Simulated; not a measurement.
# NiCl2: a series of runs

Aim: follow a series of runs on NiCl2 and read the state that each reaches.

Method: DFT PBE+D3(BJ), scalar-relativistic, plane waves, PAW.

3 further runs of the same task are left out: 3 set aside as unsound or not needed.

### Step 1. Starting point

Symmetry: R-3m, No. 166, trigonal system. Conventional cell: a = 3.453 Å, b = 3.453 Å, c = 17.177 Å, α = 90.00°, β = 90.00°, γ = 120.00°. Ni (site symmetry -3m) has 6 Cl at 2.39 Å as nearest neighbours. Cl (site symmetry 3m) has 3 Ni at 2.39 Å as nearest neighbours.

Coordinates:

```
Ni Cl
1.0
     3.45340    0.00000    0.00000
    -1.72670    2.99073    0.00000
     0.00000    0.00000   17.17743
Ni Cl
3 6
Direct
  0.00000 0.00000 0.00000
  0.66667 0.33333 0.33333
  0.33333 0.66667 0.66667
  0.33333 0.66667 0.92377
  0.00000 0.00000 0.74289
  0.00000 0.00000 0.25711
  0.66667 0.33333 0.07623
  0.66667 0.33333 0.59044
  0.33333 0.66667 0.40956
```

### Step 2. The same crystal in its conventional cell

The input, input.yaml:

```yaml
crystal:
  lattice:
    - [3.4534010101, 0.0, 0.0]
    - [-1.726700505, 2.9907330042, 0.0]
    - [0.0, 0.0, 17.1774304511]
  atoms:
    - { symbol: Ni, position: [0.0, 0.0, 0.0], spin: 1.62 }
    - { symbol: Ni, position: [0.6666666667, 0.3333333333, 0.3333333333], spin: 1.62 }
    - { symbol: Ni, position: [0.3333333333, 0.6666666667, 0.6666666667], spin: 1.62 }
    - { symbol: Cl, position: [0.3333333333, 0.6666666667, 0.9237728406], spin: 0.23 }
    - { symbol: Cl, position: [0.0, 0.0, 0.7428938261], spin: 0.23 }
    - { symbol: Cl, position: [0.0, 0.0, 0.2571061739], spin: 0.23 }
    - { symbol: Cl, position: [0.6666666667, 0.3333333333, 0.0762271594], spin: 0.23 }
    - { symbol: Cl, position: [0.6666666667, 0.3333333333, 0.5904395073], spin: 0.23 }
    - { symbol: Cl, position: [0.3333333333, 0.6666666667, 0.4095604927], spin: 0.23 }
basis:
  ecutwfc: 420
kpoints:
  mp_grid: { grid: [9, 9, 2] }
hamiltonian:
  xc: pbe
  dispersion: d3bj
scf:
  occupations: { method: gaussian, width: 0.02 }
output:
  forces: true
  stress: true
  eigenvalues: true
  populations: true
magnetization:
  spin_polarized: true
```

The log of the run, shortened:

```text
Warning: RAYON_NUM_THREADS=1 ignored (pool sized by the plan → 1); use --threads N
[...]
Pseudopotentials: kind: paw
Pseudopotential: Ni, paw, valence charge 18, recommended cutoff 420 eV (normal), Ni.paw
Pseudopotential: Cl, paw, valence charge 7, recommended cutoff 420 eV (normal), Cl.paw
Functional definition: PBE
[...]
Crystal: 9 atoms, lattice volume = 177.412 Å³
Basis set: ecut = 420 eV, 3441 PW (Γ), exchange–correlation on 48×48×240 points (8 copies of the dense FFT grid, shifted against one another)
Bands: 62, of which v1, the nominal top of the filled ones, is band 48 counted from 1 (47 counted from 0)
Symmetry: 36 space group operations
Space group: R-3m (ITA 166), of the structure as read, at distance tolerance 5.6e-5 Å
Magnetic group: BNS 166.97 (UNI 1327), of the structure as read, at distance tolerance 5.6e-5 Å
k-points: 24 of 162
[...]
Starting moments: Σ|m| = 6.24 μB on 9 of 9 sites
[...]
SCF iter   1: F=—  HF=-24008.794734 eV  |F-HF|=—  |Δ(HF+E_count)|=         —  Δρ=1.74e-1 (↑7.11e-2 ↓1.74e-1)  dr2=1.05e2  dr2_m=4.50e0  M=5.033 μB ∫|m|=5.051 μB  β_m=0.30  ethr=3.10e-3  ⟨swp⟩=7.4  Hψ=11836  notcnv=0
[...]
spin=Collinear: Kerker preconditioning applied to the charge; magnetization (m = ρ↑ − ρ↓) channel mixes plain (no charge-response kernel on spin).
[...]
spin=Collinear: Resta preconditioning applied to the charge; magnetization (m = ρ↑ − ρ↓) channel mixes plain (no charge-response kernel on spin).
[...]
WARN: an SCF from ferrimagnetic starting moments (1.62, -1.62, 1.62, 0.23, 0.23, 0.23, 0.23, 0.23, 0.23 Bohr magnetons, atom by atom) was not made, by what the run has read of turns of its moments that order reads lower: the deck asks for what bars it, or types moments that do [...]
SCF converged after 12 iterations
Magnetization: 6.0000 μB (51.0000 up, 45.0000 down)
Absolute magnetization: 6.1638 μB (∫|ρ↑−ρ↓|, with the PAW one-centre terms)
Spin contamination: 0.0087 ħ² per cell (⟨S²⟩ above its minimum at these occupations)
[...]
Free energy (F): -24003.966128 eV
[...]
E sigma→0 (E₀):  -24003.966128 eV
Fermi energy:    6.151701 eV
[...]
--- Forces (eV/Å), atoms counted from 1 ---
  atom   1  Ni     0.00000000     0.00000000     0.00000000
  atom   2  Ni     0.00000000     0.00000000     0.00000000
  atom   3  Ni     0.00000000    -0.00000000     0.00000000
  atom   4  Cl    -0.00000000     0.00000000    -0.00055742
  atom   5  Cl     0.00000000    -0.00000000     0.00055742
  atom   6  Cl    -0.00000000     0.00000000    -0.00055742
  atom   7  Cl     0.00000000    -0.00000000     0.00055742
  atom   8  Cl    -0.00000000     0.00000000    -0.00055742
[...]
--- Stress (GPa, compression-positive) ---
        0.005200       0.000000       0.000000
       -0.000000       0.005200       0.000000
        0.000000       0.000000      -0.004451
  P = ⅓ Tr σ = 0.0020 GPa (0.020 kbar)
--- Band table (eV; the first three rows and the last of 48) ---
[...]
--- Löwdin populations: 9 sites ---
  site symbol       q [e]    m [muB]
     0     Ni     17.0814     1.4100
     1     Ni     17.0814     1.4100
     2     Ni     17.0814     1.4100
     3     Cl      7.3715     0.2986
     4     Cl      7.3715     0.2986
     5     Cl      7.3715     0.2986
     6     Cl      7.3715     0.2986
     7     Cl      7.3715     0.2986
     8     Cl      7.3715     0.2986
  spilling = 0.005488 (of n_electrons = 96.000000)
```

Caution: the run may have ended on a state that is not the lowest.

Wall time 22 s (1 thread of an x86-64 CPU, shared host); peak memory 0.81 GiB.

### Step 3. Shear of c along a, cell held, atoms relaxed: -2.0 %

Edit input.yaml of step 2 so:

```diff
@@ -4,3 +4,3 @@
     - [-1.726700505, 2.9907330042, 0.0]
-    - [0.0, 0.0, 17.1774304511]
+    - [-0.343548609, 0.0, 17.1774304511]
   atoms:
@@ -31 +31,5 @@
   spin_polarized: true
+relax:
+  adjacent_minimum: "off"
+  f_tol: 0.008
+  max_steps: 40
```

The log of the run, shortened:

```text
Warning: output.stress: scf.convergence.dr2_threshold = 6.4e-8 eV (the default of a walk held to its f_tol) is looser than the 9e-10 eV advised for a printed stress (1e-10 eV for each atom of the cell: 9). What an SCF threshold leaves in a stress goes as its square root, and in the free [...]
Warning: RAYON_NUM_THREADS=1 ignored (pool sized by the plan → 1); use --threads N
[...]
[... 4 set-up lines as earlier in the session ...]
[...]
Crystal: 9 atoms, lattice volume = 177.412 Å³
Basis set: ecut = 420 eV, 3441 PW (Γ), exchange–correlation on 48×48×240 points (8 copies of the dense FFT grid, shifted against one another)
Bands: 62, of which v1, the nominal top of the filled ones, is band 48 counted from 1 (47 counted from 0)
Symmetry: 6 space group operations
Space group: P-1 (ITA 2), of the structure as read, at distance tolerance 5.6e-5 Å
Magnetic group: BNS 2.4 (UNI 4), of the structure as read, at distance tolerance 5.6e-5 Å
k-points: 82 of 162
[...]
WARN: an SCF from ferrimagnetic starting moments (1.62, 1.62, -1.62, 0.23, 0.23, 0.23, 0.23, 0.23, 0.23 Bohr magnetons, atom by atom) was not made, by what the run has read of turns of its moments that order reads lower: the deck asks for what bars it, or types moments that do [...]
  F+E_penalty+E_count = -24003.96499231 eV   max|allowed force component| = 2.004e-3 eV/Å
  atoms:
    - { symbol: Ni, position: [-5.035007633636615e-22, -1.0070015267558877e-21, 4.49864305137517e-71] }
    - { symbol: Ni, position: [0.6666666666666666, 0.3333333333333333, 0.3333333333333333] }
    - { symbol: Ni, position: [0.3333333333333333, 0.6666666666666666, 0.6666666666666666] }
    - { symbol: Cl, position: [0.32616901792278463, 0.6666839293205075, 0.9237893247033603] }
    - { symbol: Cl, position: [0.007164315410548738, -1.726265384087368e-5, 0.7428773419633063] }
    - { symbol: Cl, position: [-0.007164315410548711, 1.726265384087368e-5, 0.25712265803669365] }
    - { symbol: Cl, position: [0.6738309820772153, 0.3333160706794924, 0.07621067529663973] }
    - { symbol: Cl, position: [0.6595023512561179, 0.33335059598717415, 0.5904559913700269] }
    - { symbol: Cl, position: [0.34049764874388205, 0.6666494040128257, 0.409544008629973] }
--- Löwdin populations: 9 sites ---
  site symbol       q [e]    m [muB]
     0     Ni     17.0815     1.4098
     1     Ni     17.0815     1.4098
     2     Ni     17.0815     1.4098
     3     Cl      7.3714     0.2986
     4     Cl      7.3714     0.2986
     5     Cl      7.3714     0.2986
     6     Cl      7.3714     0.2986
     7     Cl      7.3714     0.2986
     8     Cl      7.3714     0.2986
  spilling = 0.005489 (of n_electrons = 96.000000)
```

Caution: the run may have ended on a state that is not the lowest.

Run time: 3 min. Hardware: 1 thread of an x86-64 CPU, shared host; peak memory 1.3 GiB.

### Step 4. Results

| step | level | volume (Å³/atom) | pressure (GPa) | gap on the mesh (eV) | largest spin moment (μB) | time |
| --- | --- | --- | --- | --- | --- | --- |
| 2 | PBE+D3(BJ), scalar-relativistic | 19.712 | 0.0 | 1.05 | 1.47 | 22 s |
| 3 | PBE+D3(BJ), scalar-relativistic | 19.712 | 0.0 | 1.04 | 1.47 | 3 min |

A relaxation can end in another state than it starts from.

Each row holds for the state that its run reached, which need not be the ground state, so the rows aren't joined into a trend here.

These are semilocal Kohn-Sham gaps, which aren't the measured quantity. Such gaps usually fall short of the measured ones.
